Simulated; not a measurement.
# BaTiO3: stress in a strained cell

BaTiO3 is deformed so: equal xy, yz and zx engineering shear strains of -2 %. What stress and forces result, by LAPW, PAW and all-electron datasets made for the crystal?

Program: an electronic-structure code. Level of theory: DFT PBE, scalar-relativistic. These are calculated values, not measurements.

## (1) The starting structure

The structure is trigonal, space group R3m (No. 160). The conventional cell has a = 5.655 Å, b = 5.655 Å, c = 6.953 Å, α = 90.00°, β = 90.00°, γ = 120.00°. Around Ba (site symmetry 3m) lie 12 O at 2.79 to 2.88 Å. Around Ti (site symmetry 3m) lie 6 O at 1.88 to 2.14 Å. O (site symmetry m) has 2 Ti at 1.88 to 2.14 Å as nearest neighbours.

As a file:

```xyz
5
Lattice="2.8277 1.6326 2.3177 -2.8277 1.6326 2.3177 0.0000 -3.2651 2.3177" Properties=species:S:1:pos:R:3 pbc="T T T"
Ba    0.0000    0.0000    0.0000
Ti    0.0000    0.0000    3.5739
O     0.0000   -1.5996    4.5536
O    -1.3853    0.7998    4.5536
O     1.3853    0.7998    4.5536
```

Atoms are numbered in the order of the input: Ba1, Ti2, O3, O4, O5.

## (2) After the deformation

Space group R3m before, P1 after.

## (3) Full-potential LAPW

Contents of input.yaml:

```yaml
crystal:
  lattice:
    - [2.7881652917, 1.5811009742, 2.2731293767]
    - [-2.8671710233, 1.6376543374, 2.3296827399]
    - [0.0094737834, -3.2882872599, 2.3503827074]
  atoms:
    - { symbol: Ba, position: [0.0, 0.0, 0.0] }
    - { symbol: Ti, position: [0.514, 0.514, 0.514] }
    - { symbol: O, position: [0.4916, 0.4916, 0.9815] }
    - { symbol: O, position: [0.4916, 0.9815, 0.4916] }
    - { symbol: O, position: [0.9815, 0.4916, 0.4916] }
kpoints:
  mp_grid: { grid: [9, 9, 9] }
  band_path:
    path:
      - [0.0, 0.0, 0.0]
      - [0.0, 0.0, -0.5]
      - [0.0, 0.5, 0.0]
      - [0.0, 0.0, 0.0]
      - [0.5, 0.0, 0.0]
      - [0.5, -0.5, 0.5]
      - [0.0, 0.0, 0.0]
      - [0.5, -0.5, 0.0]
      - [0.5, 0.0, 0.5]
    npoints: 5
scf:
  occupations: { method: fermi_dirac, width: 0.05 }
hamiltonian:
  xc: pbe
  pseudopotentials: { kind: all_electron, lapw: { basis_error: 0.001 } }
output:
  forces: true
  stress: true
  eigenvalues: true
```

Started as:

```console
dft run input.yaml --threads 2 --pin off --max-ram 6144MiB --backend cpu --events-out ev --progress --plain --runs-dir out
```

The program printed:

```text
LAPW: plane waves up to 10.951 Å⁻¹, error target 1.0e-3 eV per atom; small_component_spin mean_spin; O in spheres of 0.858 Å, 8 of its electrons in bands, Dirac shells []; Ti in spheres of 0.983 Å, 20 of its electrons in bands, Dirac shells []; Ba in spheres of 1.084 Å, 28 of its electrons in bands, Dirac shells []
Engine: dft
Pseudopotentials: kind: all_electron
Pseudopotential: Ba, LAPW, valence charge 28, Koelling and Harmon's equation, gaussian nucleus
Pseudopotential: Ti, LAPW, valence charge 20, Koelling and Harmon's equation, gaussian nucleus
Pseudopotential: O, LAPW, valence charge 8, Koelling and Harmon's equation, gaussian nucleus
Functional definition: PBE
  parameter kappa = 0.804
  parameter beta = 0.06672455060314922
  exchange = pbe_x(kappa = kappa, mu = beta*pi^2/3)
  correlation = pbe_c(beta = beta)
Crystal: 5 atoms, lattice volume = 64.177 Å³
Basis set: ecut = 456.89913019146735 eV, 1389 PW (Γ), exchange–correlation at level 2
Bands: 44, of which v1, the nominal top of the filled ones, is band 36 counted from 1 (35 counted from 0)
Symmetry: 1 space group operations
Space group: P1 (ITA 1), of the structure as read, at distance tolerance 4.0e-5 Å
k-points: 365 of 729 (time reversal used)
Non-local potential: Ba, projectors of the file, none
Non-local potential: Ti, projectors of the file, none
Non-local potential: O, projectors of the file, none
Initial density: superposition of atomic densities (chi_scale 0.1, normalization cell, long waves kept (reshape's long-wave potential 0.00 eV rms))
Initial wavefunctions: plane waves of lowest kinetic energy (no species holds an atomic orbital)
Functional: x = pbe(κ = 0.804, μ = 0.2195149727645171), c = pbe(β = 0.06672455060314922)
iter 1 solved again at ethr=2.14e-2 eV; its pass at ethr=1.00e-1 eV (dr2=1.54e1 eV) is discarded
SCF iter   1: F=—  HF=-250765.006249 eV  |F-HF|=—  |Δ(HF+E_count)|=         —  Δρ=1.43e-1  dr2=1.54e1  ethr=2.14e-2  ⟨swp⟩=2.0  Hψ=105254  notcnv=0
preconditioner: auto → Resta (q_TF=auto, 2.781 Å⁻¹)  ε∞=3.3  [insulator: Δε(μ)=6.324 eV  Ē_g=18.901 eV  σ=0.050 eV  W_gap=1.00  n_scr=26 (ndim 8)  ℏωp=28.6 eV  f_vac=0.000  D(μ)=0.00/eV (n_scr^D=0)  ε∞_Penn≈3.3]
SCF iter   2: F=—  HF=-250760.850102 eV  |F-HF|=—  |Δ(HF+E_count)|=    4.16e0  Δρ=8.63e-2  dr2=6.39e0  ethr=2.14e-2  ⟨swp⟩=3.0  Hψ=54800  notcnv=0
SCF iter   3: F=—  HF=-250759.149904 eV  |F-HF|=—  |Δ(HF+E_count)|=    1.70e0  Δρ=4.56e-2  dr2=1.69e0  ethr=8.88e-3  ⟨swp⟩=3.0  Hψ=49688  notcnv=0
SCF iter   4: F=—  HF=-250758.808564 eV  |F-HF|=—  |Δ(HF+E_count)|=         —  Δρ=1.64e-2  dr2=2.07e-1  ethr=2.34e-3  ⟨swp⟩=3.0  Hψ=52782  notcnv=0
the basis was enlarged: its passes take 172.7 KiB over the memory plan, 2 of 2 planned eigensolver slots
SCF iter   5: F=—  HF=-250758.849466 eV  |F-HF|=—  |Δ(HF+E_count)|=   4.09e-2  Δρ=1.26e-2  dr2=1.49e-1  ethr=2.88e-4  ⟨swp⟩=3.0  Hψ=53604  notcnv=0
SCF iter   6: F=—  HF=-250758.813008 eV  |F-HF|=—  |Δ(HF+E_count)|=   3.65e-2  Δρ=5.10e-3  dr2=2.35e-2  ethr=2.07e-4  ⟨swp⟩=2.0  Hψ=50235  notcnv=0
iter 7 solved again at ethr=2.33e-6 eV; its pass at ethr=3.26e-5 eV (dr2=1.68e-3 eV) is discarded
SCF iter   7: F=—  HF=-250758.806059 eV  |F-HF|=—  |Δ(HF+E_count)|=   6.95e-3  Δρ=1.37e-3  dr2=1.67e-3  ethr=2.33e-6  ⟨swp⟩=2.0  Hψ=83091  notcnv=0
SCF iter   8: F=—  HF=-250758.805628 eV  |F-HF|=—  |Δ(HF+E_count)|=   4.31e-4  Δρ=2.97e-4  dr2=8.44e-5  ethr=2.33e-6  ⟨swp⟩=2.0  Hψ=48915  notcnv=0
SCF iter   9: F=—  HF=-250758.805635 eV  |F-HF|=—  |Δ(HF+E_count)|=   7.26e-6  Δρ=3.51e-5  dr2=7.26e-7  ethr=1.17e-7  ⟨swp⟩=3.0  Hψ=50296  notcnv=0
SCF iter  10: F=—  HF=-250758.805636 eV  |F-HF|=—  |Δ(HF+E_count)|=   1.23e-6  Δρ=1.85e-5  dr2=2.60e-7  ethr=1.01e-9  ⟨swp⟩=3.0  Hψ=53988  notcnv=0
SCF iter  11: F=-250758.805636 eV  HF=-250758.805636 eV  |F-HF|=7.68e-8  |Δ(HF+E_count)|=   4.15e-8  Δρ=9.39e-6  dr2=6.85e-8  ethr=3.62e-10  ⟨swp⟩=2.9  Hψ=49894  notcnv=0
SCF 1 converged in 11 iterations: F = -250758.805636 eV  dr2 = 6.85e-8
NSCF: frozen V_eff on 41 k-points
SCF converged after 11 iterations
Free energy (F): -250758.805636 eV
Harris-Foulkes:  -250758.805636 eV  (|F-HF|=7.68e-8)
Internal energy: -250758.805636 eV  (E = F + TS)
E sigma→0 (E₀):  -250758.805636 eV
Fermi energy:    13.413297 eV
--- Per-component energies (eV) ---
  E_band       = -8682.717725
  E_kinetic    = 265483.016806
  E_xc         = -7243.912134
  E_electrostatic = -508997.910308  (all electrons and nuclei)
  E_smearing   = -0.000000  (= −TS)
  E_closure    = 0.000000  (closes the sum)
  E_atoms      = -250719.731630  (free atoms, spherical and without spin; not in F)
  Σ components = -250758.805636   (vs F -250758.805636, Δ=0.00e0)
  Basis errors (estimates in eV, not in F): energy 5.9e-4 per atom: plane waves 5.5e-4 (3.2e-4 summed), levels above the bands 7.2e-66, relativity 1.4e-7, radial functions 4.7e-5, core shells 2.8e-7; eigenvalues (radial functions only) 5.0e-6; not estimated: angular momenta, meshes, grids; target (lapw.basis_error) 1.0e-3; muffin-tin radii O 0.858 Å, Ti 0.983 Å, Ba 1.084 Å
--- Forces (eV/Å), atoms counted from 1 ---
  atom   1  Ba    -0.01343161    -0.00757528     0.09245854
  atom   2  Ti    -0.28357117    -0.18358566    -0.07238912
  atom   3  O     -0.02674402    -0.06748969    -0.05491026
  atom   4  O     -0.05463368     0.02196358    -0.05651260
  atom   5  O      0.37837622     0.23668572     0.09135318
  max |Σ_I F_I| component: 4.25e-6 eV/Å
--- Stress (GPa, compression-positive) ---
        5.231991       2.204549       1.995871
        2.204549       5.445371       2.106888
        1.995871       2.106888       5.057183
  P = ⅓ Tr σ = 5.2448 GPa (52.448 kbar)
--- Band table (eV; the first three rows and the last of 365) ---
  k-point 0: bands = ["-518.7079", "-491.7210", "-491.6317", "-491.6310", "-425.9490", "-425.9427", "-425.9325", "-222.0150", "-159.1386", "-159.1376", "-159.1365", "-67.9278", "-67.9265", "-67.9256", "-67.9245", "-67.9242", "-44.0142", "-20.3062", "-20.2769", "-20.2753", "-12.4421", "-4.6105", "-3.9635", "-3.8695", "2.3328", "2.3406", "2.4403", "9.9751", "9.9849", "10.0663", "10.8538", "10.9158", "11.1239", "11.7185", "11.8195", "11.8763", "14.5613", "14.6165", "14.7448", "16.6169", "16.8210", "17.2398", "17.5275", "19.6564"]
  k-point 1: bands = ["-518.7079", "-491.7210", "-491.6317", "-491.6310", "-425.9490", "-425.9427", "-425.9325", "-222.0150", "-159.1386", "-159.1376", "-159.1365", "-67.9278", "-67.9265", "-67.9256", "-67.9245", "-67.9242", "-44.0141", "-20.3061", "-20.2822", "-20.2753", "-12.4292", "-4.6252", "-3.9513", "-3.8656", "2.3533", "2.3907", "2.4579", "9.7893", "9.9358", "10.0380", "10.7310", "10.8055", "11.0486", "11.4910", "11.7657", "11.8507", "14.6167", "14.7722", "14.8295", "16.7293", "17.0272", "17.4549", "17.7467", "19.9413"]
  k-point 2: bands = ["-518.7079", "-491.7210", "-491.6317", "-491.6310", "-425.9490", "-425.9427", "-425.9325", "-222.0150", "-159.1386", "-159.1376", "-159.1365", "-67.9278", "-67.9265", "-67.9256", "-67.9245", "-67.9242", "-44.0139", "-20.3068", "-20.2951", "-20.2747", "-12.3960", "-4.6854", "-3.9330", "-3.8140", "2.3981", "2.5013", "2.5258", "9.3154", "9.8011", "9.9382", "10.4849", "10.5912", "10.8652", "11.1007", "11.6249", "11.6644", "14.6876", "15.1296", "15.2308", "16.7484", "17.6164", "18.0138", "18.3300", "20.7251"]
  k-point 364: bands = ["-518.7079", "-491.7210", "-491.6317", "-491.6310", "-425.9490", "-425.9427", "-425.9325", "-222.0150", "-159.1386", "-159.1376", "-159.1365", "-67.9277", "-67.9265", "-67.9256", "-67.9245", "-67.9242", "-44.0127", "-20.3701", "-20.2800", "-20.2779", "-12.2935", "-4.6285", "-3.8155", "-3.7517", "2.4146", "2.5497", "2.6772", "8.1444", "9.2754", "9.5731", "9.6407", "9.8455", "10.8484", "10.8929", "11.1707", "11.2527", "15.0027", "16.1286", "16.1960", "17.0396", "18.7421", "19.7738", "20.1653", "20.8579"]
```

Run time: 12 min. Hardware: 2 threads of Arm Neoverse V1, shared host; peak memory 3 GiB.

This run gives: pressure 5.24 GPa; gap 2.35 eV, indirect from R2 to Γ; largest force 0.456 eV/Å.

## (4) PAW with frozen cores

Edit input.yaml of step 3 so:

```diff
@@ -13,14 +13,2 @@
   mp_grid: { grid: [9, 9, 9] }
-  band_path:
-    path:
-      - [0.0, 0.0, 0.0]
-      - [0.0, 0.0, -0.5]
-      - [0.0, 0.5, 0.0]
-      - [0.0, 0.0, 0.0]
-      - [0.5, 0.0, 0.0]
-      - [0.5, -0.5, 0.5]
-      - [0.0, 0.0, 0.0]
-      - [0.5, -0.5, 0.0]
-      - [0.5, 0.0, 0.5]
-    npoints: 5
 scf:
@@ -29,3 +17,3 @@
   xc: pbe
-  pseudopotentials: { kind: all_electron, lapw: { basis_error: 0.001 } }
+  pseudopotentials: { kind: paw }
 output:
@@ -34 +22,2 @@
   eigenvalues: true
+  efg: { contact_densities: true }
```

Started as:

```console
dft run input.yaml --threads 2 --pin off --max-ram 6144MiB --backend cpu --events-out ev --progress --plain --runs-dir out
```

The program printed, shortened:

```text
Ba: output.efg is read without spin–orbit coupling, which moves field gradients at and beside such atoms by some per cent and up to a factor of two; PAW files take it under magnetization.noncollinear and magnetization.spin_orbit
[...]
Pseudopotentials: kind: paw
Pseudopotential: Ba, paw, valence charge 10, recommended cutoff 420 eV (normal)
Pseudopotential: Ti, paw, valence charge 12, recommended cutoff 420 eV (normal)
Pseudopotential: O, paw, valence charge 6, recommended cutoff 420 eV (normal)
Functional definition: PBE
[...]
Crystal: 5 atoms, lattice volume = 64.177 Å³
Basis set: ecut = 420 eV, 1259 PW (Γ), exchange–correlation on 54×60×60 points (8 copies of the dense FFT grid, shifted against one another)
Bands: 25, of which v1, the nominal top of the filled ones, is band 20 counted from 1 (19 counted from 0)
Symmetry: 1 space group operations
[...]
--- Stress (GPa, compression-positive) ---
        5.246831       2.208129       1.999887
        2.208129       5.456967       2.109390
        1.999886       2.109390       5.067884
  P = ⅓ Tr σ = 5.2572 GPa (52.572 kbar)
--- PAW observables at the nuclei: V_zz in 10²¹ V/m², potentials from the cell's mean, atoms counted from 1 ---
  atom   1  Ba V_zz =    -0.987728   η = 0.3719   by run symmetry: allowed
            electrostatic potential = -9627.894903 V   contact ρ = 2065457.813502 e/Å³
  atom   2  Ti V_zz =    -2.590129   η = 0.4228   by run symmetry: allowed
            electrostatic potential = -2530.464943 V   contact ρ = 56791.711245 e/Å³
  atom   3  O  V_zz =    +2.486700   η = 0.3503   by run symmetry: allowed
            electrostatic potential = -628.105660 V   contact ρ = 2157.473170 e/Å³
[...]
            electrostatic potential = -628.106234 V   contact ρ = 2157.469604 e/Å³
[...]
            electrostatic potential = -628.039087 V   contact ρ = 2157.549127 e/Å³
--- Band table (eV; the first three rows and the last of 365) ---
[... band rows left out ...]
[...]
```

It took 38 s on 2 threads of Arm Neoverse V1, shared host; peak memory 0.83 GiB.

Read from it: pressure 5.26 GPa; gap on the k mesh 2.40 eV (an odd mesh misses the zone boundary); largest force 0.459 eV/Å; Vzz Ba1 -0.99 (η = 0.37), Ti2 -2.59 (η = 0.42), O3 2.49 (η = 0.35), O4 2.49 (η = 0.34) (10²¹ V/m²).

## (5) Datasets made for this crystal

Edit input.yaml of step 4 so:

```diff
@@ -17,3 +17,3 @@
   xc: pbe
-  pseudopotentials: { kind: paw }
+  pseudopotentials: { kind: all_electron, datasets: crystal }
 output:
```

Started as:

```console
dft run input.yaml --threads 2 --pin off --max-ram 6144MiB --backend cpu --events-out ev --progress --plain --runs-dir out
```

The program printed, shortened:

```text
[...]
Ba: output.efg is read without spin–orbit coupling, which moves field gradients at and beside such atoms by some per cent and up to a factor of two; PAW files take it under magnetization.noncollinear and magnetization.spin_orbit
[...]
Pseudopotentials: kind: all_electron
Pseudopotential: Ba, paw, valence charge 10, recommended cutoff 620 eV (normal), Koelling and Harmon's equation, gaussian nucleus
Pseudopotential: Ti, paw, valence charge 12, recommended cutoff 620 eV (normal), Koelling and Harmon's equation, gaussian nucleus
Pseudopotential: O, paw, valence charge 6, recommended cutoff 620 eV (normal), Koelling and Harmon's equation, gaussian nucleus
Functional definition: PBE
[...]
Crystal: 5 atoms, lattice volume = 64.177 Å³
Basis set: ecut = 620 eV, 2245 PW (Γ), exchange–correlation on 64×72×72 points (8 copies of the dense FFT grid, shifted against one another)
[...]
WARN: these bands are not tested for levels that they lack, and near the highest can lack one: the memory that the run is held to, or that of a device that it solves on, left no room for the test
[...]
  atom   5  O      0.37884601     0.23695268     0.09163417
[...]
--- Stress (GPa, compression-positive) ---
        5.233293       2.204911       1.996327
        2.204911       5.446259       2.107227
        1.996327       2.107227       5.057947
  P = ⅓ Tr σ = 5.2458 GPa (52.458 kbar)
--- PAW observables at the nuclei: V_zz in 10²¹ V/m², potentials from the cell's mean, atoms counted from 1 ---
  atom   1  Ba V_zz =    -0.990245   η = 0.3737   by run symmetry: allowed
            electrostatic potential = -9627.783731 V   contact ρ = 2065097.300469 e/Å³
  atom   2  Ti V_zz =    -2.547365   η = 0.4269   by run symmetry: allowed
            electrostatic potential = -2530.231369 V   contact ρ = 56839.109744 e/Å³
  atom   3  O  V_zz =    +2.408137   η = 0.3601   by run symmetry: allowed
            electrostatic potential = -628.139553 V   contact ρ = 2158.001311 e/Å³
[...]
            electrostatic potential = -628.139989 V   contact ρ = 2157.997597 e/Å³
[...]
            electrostatic potential = -628.063850 V   contact ρ = 2158.078209 e/Å³
--- Band table (eV; the first three rows and the last of 365) ---
[... band rows left out ...]
[...]
```

Run time: 4.1 min. Hardware: 2 threads of Arm Neoverse V1, shared host; peak memory 5 GiB.

In short: pressure 5.25 GPa; largest force 0.456 eV/Å; Vzz Ba1 -0.99 (η = 0.37), Ti2 -2.55 (η = 0.43), O3 2.41 (η = 0.36), O4 2.41 (η = 0.35) (10²¹ V/m²).

## (6) Stress and forces compared

Stress (GPa, compression positive):

```csv
method,xx,yy,zz,yz,xz,xy
LAPW,5.23,5.45,5.06,2.11,2.00,2.20
PAW,5.25,5.46,5.07,2.11,2.00,2.21
crystal datasets,5.23,5.45,5.06,2.11,2.00,2.20
```

Forces (eV/Å):

```csv
atom,LAPW x,LAPW y,LAPW z,PAW x,PAW y,PAW z,crystal datasets x,crystal datasets y,crystal datasets z
Ba1,-0.013,-0.008,0.092,-0.013,-0.008,0.093,-0.013,-0.008,0.092
Ti2,-0.284,-0.184,-0.072,-0.286,-0.185,-0.075,-0.284,-0.184,-0.073
O3,-0.027,-0.067,-0.055,-0.027,-0.068,-0.055,-0.027,-0.068,-0.055
O4,-0.055,0.022,-0.057,-0.055,0.022,-0.056,-0.055,0.022,-0.056
O5,0.378,0.237,0.091,0.381,0.238,0.093,0.379,0.237,0.092
```

| method | pressure (GPa) | gap on the k mesh (eV) | largest force (eV/Å) | Vzz Ba1 (10²¹ V/m²) | Vzz Ti2 (10²¹ V/m²) | Vzz O3 (10²¹ V/m²) | SCF cycles, all passes |
| --- | --- | --- | --- | --- | --- | --- | --- |
| LAPW | 5.24 | 2.39 | 0.456 | – | – | – | 11 |
| PAW | 5.26 | 2.40 | 0.459 | -0.99 | -2.59 | 2.49 | 6 |
| crystal datasets | 5.25 | – | 0.456 | -0.99 | -2.55 | 2.41 | 11 |

## (7) Results

| quantity | value |
| --- | --- |
| pressure | LAPW 5.24, PAW 5.26, crystal datasets 5.25 GPa |
| largest shear or deviatoric stress (LAPW) | 2.20 GPa |

What this shows: The largest part of the stress beyond the pressure is 2.20 GPa in size, in the xy component; the atoms are carried along and not relaxed. No run of the undeformed cell stands beside it, so the pressure holds what the given cell had before the change. Crystal datasets: stress within 0.01 GPa of LAPW, forces within 1 meV/Å. Spin-orbit coupling is left out, though the cell holds Ba; in elements this heavy it can shift bands and gaps by tenths of an eV.

These are semilocal Kohn-Sham gaps, which aren't the measured quantity. Such gaps usually fall short of the measured ones.
